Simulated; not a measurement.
**SiGeHO (doublet): one geometry, many settings at a displaced geometry (v2)**

Aim: run SiGeHO (doublet) at one geometry under a spread of methods and options, and see what each costs and gives.

The runs use an electronic-structure code, Gaussian basis; the settings change from run to run.

23 further runs of the same task are left out: 1 for a known fault of the program, 7 that didn't finish, 15 set aside as unsound or not needed. Runs told in other sessions of the task aren't counted.

### 1 The system

The geometry is a PBE0/def2-TZVP stationary point (not a proven minimum) with its atoms shifted at random (size 0.100 Å). No spin-orbit coupling is included. The filled d shell of Ge may be among the frozen orbitals whatever the setting's name suggests.

4 atoms, charge 0, spin multiplicity 2.

Atoms are counted from 1 here; the program's logs count them from 0.

Bond lengths: Ge1–Si2 2.190 Å, Si2–O3 1.645 Å, O3–H4 0.908 Å. Angles: Ge1–Si2–O3 172.5°, Si2–O3–H4 117.7°.

### 2 HF (ROHF)/cc-pVDZ

in.yaml

```yaml
crystal:
  periodic: [false, false, false]
  atoms:
    - {symbol: Ge, position_ang: [0.064574, -0.140438, 2.560913]}
    - {symbol: Si, position_ang: [-0.100319, -0.229014, 0.379317]}
    - {symbol: O, position_ang: [-0.023664, -0.217397, -1.263471]}
    - {symbol: H, position_ang: [0.059409, 0.586849, -1.676759]}
basis:
  gaussian: {orbitals: cc-pVDZ, fitting: {mean_field: def2-universal-jkfit}}
magnetization: {spin_polarized: false, initial_magnetization: 1}
hamiltonian: {xc: hf}
output: {orbitals: {seedname: orbitals}}
```

Command:

```console
dft run in.yaml --threads 1 --pin off --events-out ev --progress --plain --max-ram 2393MiB
```

The log of the run:

```text
Functional definition: HF
  name "HF"
  cite "Fock, Z. Phys. 61, 126 (1930) doi:10.1007/BF01340294"
  parent pbe
  exchange = exact_x
  correlation = 0
489 factors; integrals over basis functions are off by at most 1.7e-1 eV
mean field evaluation 1: about -66384.5175 eV, gradient 3.0e1 eV
mean field evaluation 2: about -66385.5290 eV, gradient 2.1e1 eV
mean field evaluation 4: about -66386.3873 eV, gradient 8.0e-1 eV
mean field evaluation 8: about -66386.3990 eV, gradient 2.5e-4 eV
mean field evaluation 16: about -66386.3275 eV, gradient 5.0e-1 eV
mean field evaluation 32: about -66386.3280 eV, gradient 4.8e-1 eV
mean field evaluation 64: about -66386.3947 eV, gradient 4.7e-1 eV
mean field -66386.39904628 eV, -2439.6551666335 hartree, gradient 2.8e-6 eV, S^2 0.750000; 3 other end points of the search recorded, 0 dependent functions left out
reference -66386.39904628 eV, -2439.6551666335 hartree; 28, 27 occupied and 36, 37 virtual orbitals, 489 factors
Total energy: -66386.39904628 eV, -2439.6551666335 hartree
```

Wall time 2.4 s (1 thread of Arm Neoverse V1, shared host).

### 3 HF (ROHF)/STO-3G

Changes to in.yaml since step 2:

```diff
@@ -8,3 +8,3 @@
 basis:
-  gaussian: {orbitals: cc-pVDZ, fitting: {mean_field: def2-universal-jkfit}}
+  gaussian: {orbitals: STO-3G}
 magnetization: {spin_polarized: false, initial_magnetization: 1}
```

The command is unchanged.

The log of the run:

```text
Functional definition: HF
  name "HF"
  cite "Fock, Z. Phys. 61, 126 (1930) doi:10.1007/BF01340294"
  parent pbe
  exchange = exact_x
  correlation = 0
352 factors; integrals over basis functions are off by at most 2.8e-5 eV
mean field evaluation 1: about -65620.5338 eV, gradient 2.2e1 eV
mean field evaluation 2: about -65620.5640 eV, gradient 2.2e1 eV
mean field evaluation 4: about -65622.6226 eV, gradient 4.3e0 eV
mean field evaluation 8: about -65622.8109 eV, gradient 4.0e-1 eV
mean field evaluation 16: about -65622.8213 eV, gradient 3.9e-6 eV
mean field evaluation 32: about -65622.5484 eV, gradient 4.8e-1 eV
mean field evaluation 64: about -65622.5477 eV, gradient 1.3e0 eV
mean field evaluation 96: about -65620.5338 eV, gradient 2.2e1 eV
mean field -65622.82129016 eV, -2411.5942016676 hartree, gradient 3.9e-6 eV, S^2 0.750000; 2 other end points of the search recorded, 0 dependent functions left out
reference -65622.82129016 eV, -2411.5942016676 hartree; 28, 27 occupied and 5, 6 virtual orbitals, 352 factors
Total energy: -65622.82129016 eV, -2411.5942016676 hartree
```

It took 0.81 s on 1 thread of Arm Neoverse V1, shared host.

### 4 CCSD(T) on UHF/STO-3G

Changes to in.yaml since step 3:

```diff
@@ -9,4 +9,4 @@
   gaussian: {orbitals: STO-3G}
-magnetization: {spin_polarized: false, initial_magnetization: 1}
-hamiltonian: {xc: hf}
-output: {orbitals: {seedname: orbitals}}
+magnetization: {spin_polarized: true, initial_magnetization: 1}
+correlation: {method: ccsd_t, electrons: all}
+output: {forces: true}
```

The command is unchanged.

The log of the run:

```text
Functional definition: HF
  name "HF"
  cite "Fock, Z. Phys. 61, 126 (1930) doi:10.1007/BF01340294"
  parent pbe
  exchange = exact_x
  correlation = 0
352 factors; integrals over basis functions are off by at most 2.8e-5 eV
mean field evaluation 1: about -65620.5832 eV, gradient 1.5e1 eV
mean field evaluation 2: about -65620.6136 eV, gradient 1.6e1 eV
mean field evaluation 4: about -65622.6907 eV, gradient 2.2e0 eV
mean field evaluation 8: about -65622.8120 eV, gradient 5.1e-1 eV
mean field evaluation 16: about -65623.4287 eV, gradient 2.7e-4 eV
mean field evaluation 32: about -65623.4287 eV, gradient 1.3e-6 eV
mean field evaluation 64: about -65622.8219 eV, gradient 3.8e-2 eV
mean field evaluation 96: about -65622.8184 eV, gradient 1.3e-2 eV
mean field evaluation 128: about -65623.3916 eV, gradient 6.2e-1 eV
mean field evaluation 160: about -65623.2122 eV, gradient 1.7e-1 eV
mean field evaluation 192: about -65623.0680 eV, gradient 1.8e-1 eV
mean field evaluation 224: about -65622.2436 eV, gradient 2.7e0 eV
mean field evaluation 256: about -65621.5844 eV, gradient 7.5e-2 eV
mean field evaluation 288: about -65620.9381 eV, gradient 1.2e0 eV
mean field evaluation 320: about -65621.3015 eV, gradient 1.8e-1 eV
mean field evaluation 352: about -65619.5089 eV, gradient 1.9e0 eV
mean field evaluation 384: about -65620.2416 eV, gradient 2.1e-2 eV
mean field evaluation 416: about -65617.0297 eV, gradient 1.2e1 eV
mean field evaluation 448: about -65618.8852 eV, gradient 6.1e0 eV
mean field evaluation 480: about -65621.6450 eV, gradient 1.1e0 eV
mean field evaluation 512: about -65620.4427 eV, gradient 1.9e0 eV
mean field evaluation 544: about -65620.2415 eV, gradient 5.1e-4 eV
mean field evaluation 576: about -65622.9974 eV, gradient 1.1e0 eV
mean field evaluation 608: about -65621.6936 eV, gradient 3.9e0 eV
mean field evaluation 640: about -65618.4956 eV, gradient 6.3e0 eV
mean field evaluation 672: about -65622.8156 eV, gradient 1.9e-1 eV
mean field evaluation 704: about -65622.8298 eV, gradient 5.6e-2 eV
mean field -65623.42867197 eV, -2411.6165225373 hartree, gradient 1.9e-6 eV, S^2 1.396535; 15 other end points of the search recorded, 0 dependent functions left out
determinant -65623.42867197 eV, -2411.6165225373 hartree, with singles and doubles -65627.02831265 eV, -2411.7488068924 hartree
determinant -65623.21879773 eV, -2411.6088098013 hartree, with singles and doubles -65627.02020066 eV, -2411.7485087825 hartree
determinant -65623.07104222 eV, -2411.6033798863 hartree, with singles and doubles -65626.72560677 eV, -2411.7376826563 hartree
determinant -65622.60728565 eV, -2411.5863371470 hartree, with singles and doubles -65626.79750539 eV, -2411.7403248821 hartree
determinant -65621.59607884 eV, -2411.5491759820 hartree, with singles and doubles -65624.59206300 eV, -2411.6592763689 hartree
determinant -65621.30105188 eV, -2411.5383339413 hartree, with singles and doubles -65624.23657100 eV, -2411.6462122791 hartree
determinant -65620.88261415 eV, -2411.5229566383 hartree, with singles and doubles -65623.85718583 eV, -2411.6322701314 hartree
determinant -65620.24154066 eV, -2411.4993976218 hartree, with singles and doubles -65623.51487636 eV, -2411.6196904903 hartree
determinant -65623.42867197 eV, -2411.6165225373 hartree, with singles and doubles -65627.11143248 eV, -2411.7518614897 hartree
determinant -65623.21879773 eV, -2411.6088098013 hartree, with singles and doubles -65627.08864710 eV, -2411.7510241426 hartree
determinant -65623.07104222 eV, -2411.6033798863 hartree, with singles and doubles -65626.79478489 eV, -2411.7402249056 hartree
determinant -65622.60728565 eV, -2411.5863371470 hartree, with singles and doubles -65626.79685909 eV, -2411.7403011311 hartree
reference -65623.42867197 eV, -2411.6165225373 hartree; 28, 27 occupied and 5, 6 virtual orbitals, 352 factors
second order -2.45654244 eV of doubles, -0.00000000 eV of singles
cycle   1  -3.68276344 eV  change   -2.9e-6 eV  update   6.2e-6
cycle   2  -3.68276550 eV  change   -2.1e-6 eV  update   5.4e-6
cycle   3  -3.68277527 eV  change   -9.8e-6 eV  update   4.8e-6
cycle   4  -3.68277968 eV  change   -4.4e-6 eV  update   3.1e-6
cycle   5  -3.68278348 eV  change   -3.8e-6 eV  update   2.6e-6
cycle   6  -3.68278430 eV  change   -8.2e-7 eV  update   2.1e-6
cycle   7  -3.68278638 eV  change   -2.1e-6 eV  update   1.9e-6
cycle   8  -3.68278800 eV  change   -1.6e-6 eV  update   1.6e-6
cycle   9  -3.68278908 eV  change   -1.1e-6 eV  update   1.3e-6
cycle  10  -3.68278830 eV  change    7.8e-7 eV  update   9.0e-7
cycle  11  -3.68278711 eV  change    1.2e-6 eV  update   6.6e-7
cycle  12  -3.68278650 eV  change    6.1e-7 eV  update   3.8e-7
cycle  13  -3.68278591 eV  change    5.8e-7 eV  update   2.4e-7
cycle  14  -3.68278569 eV  change    2.2e-7 eV  update   1.4e-7
perturbative correction -0.19281755 eV, -0.0070859141 hartree
the calculation of the forces begins
Total energy: -65627.30427521 eV, -2411.7589483294 hartree
Atom 0 at     0.064574    -0.140438     2.560913 Å, force    -0.108212    -0.078065    -2.366443 eV/Å
Atom 1 at    -0.100319    -0.229014     0.379317 Å, force    -0.016843     0.386987     3.601385 eV/Å
Atom 2 at    -0.023664    -0.217397    -1.263471 Å, force    -0.588375    -7.557899     1.792468 eV/Å
Atom 3 at     0.059409     0.586849    -1.676759 Å, force     0.713431     7.248977    -3.027410 eV/Å
Dipole moment:    -0.006312     0.263521    -0.465791 e Å
```

Wall time 42 s (1 thread of Arm Neoverse V1, shared host).

From the report: ⟨S²⟩ of the determinant 1.397 (pure doublet: 0.75); correlation -3.8756 eV; T1 0.046; largest double amplitude 0.22. The determinant of CCSD(T) (⟨S²⟩ 1.40) is far from a pure spin state, so its energy mixes those of several spin states; high orders of coupled cluster remove much of that, low ones don't.

### 5 MP2 on UHF/cc-pVDZ

Changes to in.yaml since step 4:

```diff
@@ -8,5 +8,5 @@
 basis:
-  gaussian: {orbitals: STO-3G}
+  gaussian: {orbitals: cc-pVDZ}
 magnetization: {spin_polarized: true, initial_magnetization: 1}
-correlation: {method: ccsd_t, electrons: all}
-output: {forces: true}
+correlation: {method: mp2, electrons: outside_noble_gas}
+accuracy: high
```

Launched as before.

The log of the run:

```text
Functional definition: HF
  name "HF"
  cite "Fock, Z. Phys. 61, 126 (1930) doi:10.1007/BF01340294"
  parent pbe
  exchange = exact_x
  correlation = 0
1263 factors; integrals over basis functions are off by at most 4.5e-9 eV
mean field evaluation 1: about -66384.5173 eV, gradient 2.1e1 eV
mean field evaluation 2: about -66384.5309 eV, gradient 2.1e1 eV
mean field evaluation 4: about -66386.4096 eV, gradient 1.7e0 eV
mean field evaluation 8: about -66386.4659 eV, gradient 1.8e-1 eV
mean field evaluation 16: about -66386.4681 eV, gradient 6.5e-3 eV
mean field evaluation 32: about -66386.5363 eV, gradient 2.8e-7 eV
mean field evaluation 64: about -66386.5401 eV, gradient 3.3e-3 eV
mean field evaluation 96: about -66386.5287 eV, gradient 2.4e-1 eV
mean field evaluation 128: about -66386.5400 eV, gradient 6.8e-2 eV
mean field evaluation 160: about -66386.4283 eV, gradient 2.3e-1 eV
mean field -66386.54012966 eV, -2439.6603513519 hartree, gradient 4.8e-8 eV, S^2 1.138133; 18 other end points of the search recorded, 0 dependent functions left out
20 core orbitals not correlated: weight in the atoms' cores, before any rotation towards them, 1.000 or more for the frozen orbitals, at most 0.000 for the correlated occupied ones
reference -66386.54012966 eV, -2439.6603513519 hartree; 8, 7 occupied and 36, 37 virtual orbitals, 1263 factors
second order -8.82471730 eV of doubles, -0.00000000 eV of singles
Total energy: -66395.36484696 eV, -2439.9846537310 hartree
```

It took 15 s on 1 thread of Arm Neoverse V1, shared host.

From the report: ⟨S²⟩ of the determinant 1.138 (pure doublet: 0.75).

### 6 CCSD on UHF/def2-SVP

Changes to in.yaml since step 5:

```diff
@@ -8,5 +8,5 @@
 basis:
-  gaussian: {orbitals: cc-pVDZ}
+  gaussian: {orbitals: def2-SVP}
 magnetization: {spin_polarized: true, initial_magnetization: 1}
-correlation: {method: mp2, electrons: outside_noble_gas}
+correlation: {method: ccsd, electrons: outside_noble_gas}
 accuracy: high
```

The command is unchanged.

The log of the run:

```text
Functional definition: HF
  name "HF"
  cite "Fock, Z. Phys. 61, 126 (1930) doi:10.1007/BF01340294"
  parent pbe
  exchange = exact_x
  correlation = 0
1207 factors; integrals over basis functions are off by at most 4.3e-9 eV
mean field evaluation 1: about -66373.8919 eV, gradient 2.1e1 eV
mean field evaluation 2: about -66373.9412 eV, gradient 2.1e1 eV
mean field evaluation 4: about -66375.8074 eV, gradient 1.8e0 eV
mean field evaluation 8: about -66375.8619 eV, gradient 4.1e-1 eV
mean field evaluation 16: about -66375.8694 eV, gradient 3.9e-2 eV
mean field evaluation 32: about -66373.8916 eV, gradient 2.1e1 eV
mean field evaluation 64: about -66375.8691 eV, gradient 2.5e-3 eV
mean field evaluation 96: about -66375.8038 eV, gradient 2.5e0 eV
mean field evaluation 128: about -66375.7654 eV, gradient 1.4e0 eV
mean field evaluation 160: about -66375.9291 eV, gradient 3.1e-1 eV
mean field evaluation 192: about -66375.0329 eV, gradient 6.7e0 eV
mean field evaluation 224: about -66375.8071 eV, gradient 3.4e-1 eV
mean field evaluation 256: about -66375.8461 eV, gradient 2.7e-3 eV
mean field evaluation 288: about -66374.3095 eV, gradient 1.6e-1 eV
mean field evaluation 320: about -66373.9115 eV, gradient 1.6e0 eV
mean field evaluation 352: about -66374.2716 eV, gradient 5.6e-1 eV
mean field evaluation 384: about -66374.0976 eV, gradient 5.6e-1 eV
mean field evaluation 416: about -66373.6377 eV, gradient 2.5e-1 eV
mean field evaluation 448: about -66374.1275 eV, gradient 6.1e-1 eV
mean field evaluation 480: about -66372.2513 eV, gradient 8.5e0 eV
mean field evaluation 512: about -66373.5466 eV, gradient 3.1e-2 eV
mean field evaluation 544: about -66372.9230 eV, gradient 9.9e-1 eV
mean field evaluation 576: about -66372.9168 eV, gradient 1.1e0 eV
mean field evaluation 608: about -66372.1278 eV, gradient 8.7e-1 eV
mean field evaluation 640: about -66369.6899 eV, gradient 2.3e1 eV
mean field evaluation 672: about -66374.2981 eV, gradient 3.0e-1 eV
mean field -66375.94977445 eV, -2439.2711629763 hartree, gradient 3.2e-8 eV, S^2 1.152815; 21 other end points of the search recorded, 0 dependent functions left out
determinant -66375.94977445 eV, -2439.2711629763 hartree, with singles and doubles -66385.76649021 eV, -2439.6319206264 hartree
determinant -66375.93279395 eV, -2439.2705389543 hartree, with singles and doubles -66385.78281366 eV, -2439.6325205023 hartree
determinant -66375.84612825 eV, -2439.2673540486 hartree, with singles and doubles -66385.59912510 eV, -2439.6257700721 hartree
determinant -66374.37690675 eV, -2439.2133611546 hartree, with singles and doubles -66383.67713893 eV, -2439.5551383831 hartree
determinant -66374.07306915 eV, -2439.2021953287 hartree, with singles and doubles -66383.28886826 eV, -2439.5408696991 hartree
determinant -66373.97216457 eV, -2439.1984871537 hartree, with singles and doubles -66383.50627288 eV, -2439.5488591719 hartree
determinant -66373.89357728 eV, -2439.1955991241 hartree, with singles and doubles -66383.51333597 eV, -2439.5491187356 hartree
determinant -66373.55983285 eV, -2439.1833342427 hartree, with singles and doubles -66382.88980479 eV, -2439.5262043874 hartree
determinant -66373.54656904 eV, -2439.1828468067 hartree, with singles and doubles -66383.01045668 eV, -2439.5306382625 hartree
determinant -66373.15515047 eV, -2439.1684624395 hartree, with singles and doubles -66382.80397964 eV, -2439.5230503711 hartree
determinant -66375.94977445 eV, -2439.2711629763 hartree, with singles and doubles -66385.78095974 eV, -2439.6324523719 hartree
determinant -66375.93279395 eV, -2439.2705389543 hartree, with singles and doubles -66385.80000878 eV, -2439.6331524112 hartree
determinant -66375.84612825 eV, -2439.2673540486 hartree, with singles and doubles -66385.61436641 eV, -2439.6263301801 hartree
mean field evaluation 704: about -66375.9328 eV, gradient 3.5e-7 eV
20 core orbitals not correlated: weight in the atoms' cores, before any rotation towards them, 1.000 or more for the frozen orbitals, at most 0.000 for the correlated occupied ones
reference -66375.93279394 eV, -2439.2705389543 hartree; 8, 7 occupied and 41, 42 virtual orbitals, 1207 factors
second order -8.88307772 eV of doubles, -0.00000000 eV of singles
cycle   1  -9.86721128 eV  change    3.6e-6 eV  update   3.6e-6
cycle   2  -9.86720882 eV  change    2.5e-6 eV  update   2.6e-6
cycle   3  -9.86720461 eV  change    4.2e-6 eV  update   2.0e-6
cycle   4  -9.86720477 eV  change   -1.7e-7 eV  update   8.3e-7
cycle   5  -9.86720463 eV  change    1.4e-7 eV  update   5.0e-7
cycle   6  -9.86720426 eV  change    3.7e-7 eV  update   2.6e-7
cycle   7  -9.86720383 eV  change    4.3e-7 eV  update   1.6e-7
cycle   8  -9.86720369 eV  change    1.4e-7 eV  update   1.1e-7
cycle   9  -9.86720363 eV  change    6.2e-8 eV  update   8.9e-8
cycle  10  -9.86720359 eV  change    3.6e-8 eV  update   8.0e-8
cycle  11  -9.86720359 eV  change    5.0e-9 eV  update   7.6e-8
cycle  12  -9.86720359 eV  change   -5.0e-9 eV  update   1.3e-7
cycle  13  -9.86720365 eV  change   -5.2e-8 eV  update   8.0e-8
cycle  14  -9.86720365 eV  change   -8.8e-9 eV  update   6.8e-8
cycle  15  -9.86720366 eV  change   -7.4e-9 eV  update   6.2e-8
cycle  16  -9.86720366 eV  change   -1.8e-9 eV  update   5.8e-8
cycle  17  -9.86720370 eV  change   -3.1e-8 eV  update   4.9e-8
cycle  18  -9.86720370 eV  change   -7.3e-9 eV  update   3.7e-8
cycle  19  -9.86720369 eV  change    1.7e-8 eV  update   2.6e-8
cycle  20  -9.86720367 eV  change    1.2e-8 eV  update   1.7e-8
cycle  21  -9.86720366 eV  change    1.6e-8 eV  update   9.6e-9
cycle  22  -9.86720365 eV  change    5.3e-9 eV  update   4.6e-9
cycle  23  -9.86720365 eV  change    3.0e-9 eV  update   2.1e-9
cycle  24  -9.86720365 eV  change   5.5e-10 eV  update   1.0e-9
Total energy: -66385.79999759 eV, -2439.6331520002 hartree
```

Wall time 1.7 min (1 thread of Arm Neoverse V1, shared host); peak memory 0.29 GiB.

From the report: ⟨S²⟩ of the determinant 1.080 (pure doublet: 0.75); correlation -9.8672 eV; T1 0.060; largest double amplitude 0.14.

### 7 HF (ROHF)/def2-SVP

Changes to in.yaml since step 6:

```diff
@@ -9,4 +9,5 @@
   gaussian: {orbitals: def2-SVP}
-magnetization: {spin_polarized: true, initial_magnetization: 1}
-correlation: {method: ccsd, electrons: outside_noble_gas}
+magnetization: {spin_polarized: false, initial_magnetization: 1}
+hamiltonian: {xc: hf}
 accuracy: high
+output: {forces: true, orbitals: {seedname: orbitals}}
```

The command is unchanged.

The log of the run:

```text
Functional definition: HF
  name "HF"
  cite "Fock, Z. Phys. 61, 126 (1930) doi:10.1007/BF01340294"
  parent pbe
  exchange = exact_x
  correlation = 0
1207 factors; integrals over basis functions are off by at most 4.3e-9 eV
mean field evaluation 1: about -66373.8785 eV, gradient 3.0e1 eV
mean field evaluation 2: about -66373.9271 eV, gradient 3.0e1 eV
mean field evaluation 4: about -66375.7525 eV, gradient 2.4e0 eV
mean field evaluation 8: about -66375.7975 eV, gradient 5.0e-1 eV
mean field evaluation 16: about -66375.8021 eV, gradient 3.2e-6 eV
mean field evaluation 32: about -66375.7559 eV, gradient 1.4e-1 eV
mean field evaluation 64: about -66375.6481 eV, gradient 1.3e0 eV
mean field evaluation 96: about -66373.8782 eV, gradient 3.0e1 eV
mean field evaluation 128: about -66375.8021 eV, gradient 5.4e-5 eV
mean field -66375.80210817 eV, -2439.2657363405 hartree, gradient 4.6e-8 eV, S^2 0.750000; 4 other end points of the search recorded, 0 dependent functions left out
the calculation of the forces begins
reference -66375.80210817 eV, -2439.2657363405 hartree; 28, 27 occupied and 41, 42 virtual orbitals, 1207 factors
Total energy: -66375.80210817 eV, -2439.2657363405 hartree
Atom 0 at     0.064574    -0.140438     2.560913 Å, force    -0.048571     0.030518    -0.172409 eV/Å
Atom 1 at    -0.100319    -0.229014     0.379317 Å, force     0.114385    -0.159082    -0.274086 eV/Å
Atom 2 at    -0.023664    -0.217397    -1.263471 Å, force    -0.334516    -2.232597     1.827144 eV/Å
Atom 3 at     0.059409     0.586849    -1.676759 Å, force     0.268702     2.361161    -1.380650 eV/Å
Dipole moment:     0.015638     0.313176    -0.353775 e Å
```

Run time: 6 s. Hardware: 1 thread of Arm Neoverse V1, shared host.

(Part 1 of 2 ends here.)
